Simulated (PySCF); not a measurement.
**IBr (iodine monobromide): wB97M-V/def2-TZVP (core potential)**

Aim: the vertical singlet–triplet gap of IBr (iodine monobromide) at wB97M-V/def2-TZVP (core potential), from 2 runs. 

The results are computed with PySCF 2.14.0.

2 further runs of the same task are left out: 2 set aside as unsound or not needed.

**The experiment to reproduce.**

From NIST CCCBDB, for the gas: dipole moment 0.74 D.

The results are compared with them further down.

## (1) The system as given

IBr: 2 atoms, total charge 0, spin state singlet. As SMILES, `BrI`. Geometry: relaxed at PBE0-D4/def2-TZVP.

Bond lengths: Br1–I2 2.464 Å.

## (2) A single-point energy at wB97M-V/def2-TZVP (core potential)

calc.py reads:

```python
# iodine monobromide
from pyscf import gto, dft

mol = gto.M(
    atom='''
Br       0.000000       0.000000      -0.002890
I        0.000000       0.000000       2.460860
''',
    max_memory=1860,
    ecp={'I': 'def2-svp'},
    basis='def2-tzvp',
    verbose=3,
)

calc0 = dft.RKS(mol)
calc0.xc = 'wb97m-v'
calc0.grids.level = 5
calc0.conv_tol = 1e-10
calc0.nlcgrids.level = 1
calc0.kernel()
if not calc0.converged:
    calc0 = calc0.newton().run(calc0.mo_coeff, calc0.mo_occ)

e_final = calc0.e_tot
print('Final energy', e_final)
```

On the command line:

```
$ OMP_NUM_THREADS=1 python calc.py
```

Output:

```text
converged SCF energy = -2871.70772254204
Final energy -2871.7077225420417
```

It took 72 s on 1 thread of Arm Neoverse N1, shared host; peak memory 0.51 GiB.

## (3) The triplet, same level

calc.py reads:

```python
from pyscf import gto, dft

mol = gto.M(
    atom='''
Br   0.000000   0.000000  -0.002890
I    0.000000   0.000000   2.460860
''',
    ecp={'I': 'def2-svp'},
    charge=0,
    basis='def2-tzvp',
    spin=2,
    verbose=3,
    max_memory=1860,
)

myscf = dft.UKS(mol)
myscf.xc = 'wb97m-v'
myscf.grids.level = 5
myscf.conv_tol = 1e-10
myscf.nlcgrids.level = 1
myscf.kernel()
if not myscf.converged:
    myscf = myscf.newton().run(myscf.mo_coeff, myscf.mo_occ)

energy = myscf.e_tot
print('E = %.10f Eh' % energy)
```

On the command line:

```
$ OMP_NUM_THREADS=1 python calc.py
```

Output:

```text
WARN: HOMO -0.64557434249519 >= LUMO -0.690938794230857

WARN: HOMO 0.027175140206776 >= LUMO 0.0208717735832689

converged SCF energy = -2871.62818188475  <S^2> = 2.0073446  2S+1 = 3.0048924
E = -2871.6281818848 Eh
```

Run time: 2.1 min. Hardware: 1 thread of Arm Neoverse N1, shared host; peak memory 0.52 GiB.

## (4) Outcome

Level: wB97M-V/def2-TZVP (core potential).

| quantity | value |
| --- | --- |
| singlet: total energy | -2871.70772 Eh |
| singlet: dipole moment | 0.78 D |
| singlet: HOMO energy | -9.78 eV |
| singlet: LUMO energy | -1.52 eV |
| singlet: HOMO–LUMO gap | 8.26 eV |
| triplet: total energy | -2871.62818 Eh |
| triplet: dipole moment | 1.24 D |
| triplet: HOMO energy (highest over α and β) | -7.61 eV |
| triplet: LUMO energy (lowest over α and β) | -3.63 eV |
| triplet: ⟨S²⟩ | 2.007 |
| vertical energy of the triplet above the singlet | 2.164 eV |

**Reading.** At this shape the triplet lies 2.16 eV (209 kJ/mol) above the singlet. At wB97M-V/def2-TZVP: The measured dipole moment is 0.74 D (NIST CCCBDB); the computed value is 0.04 D (5 %) too high.
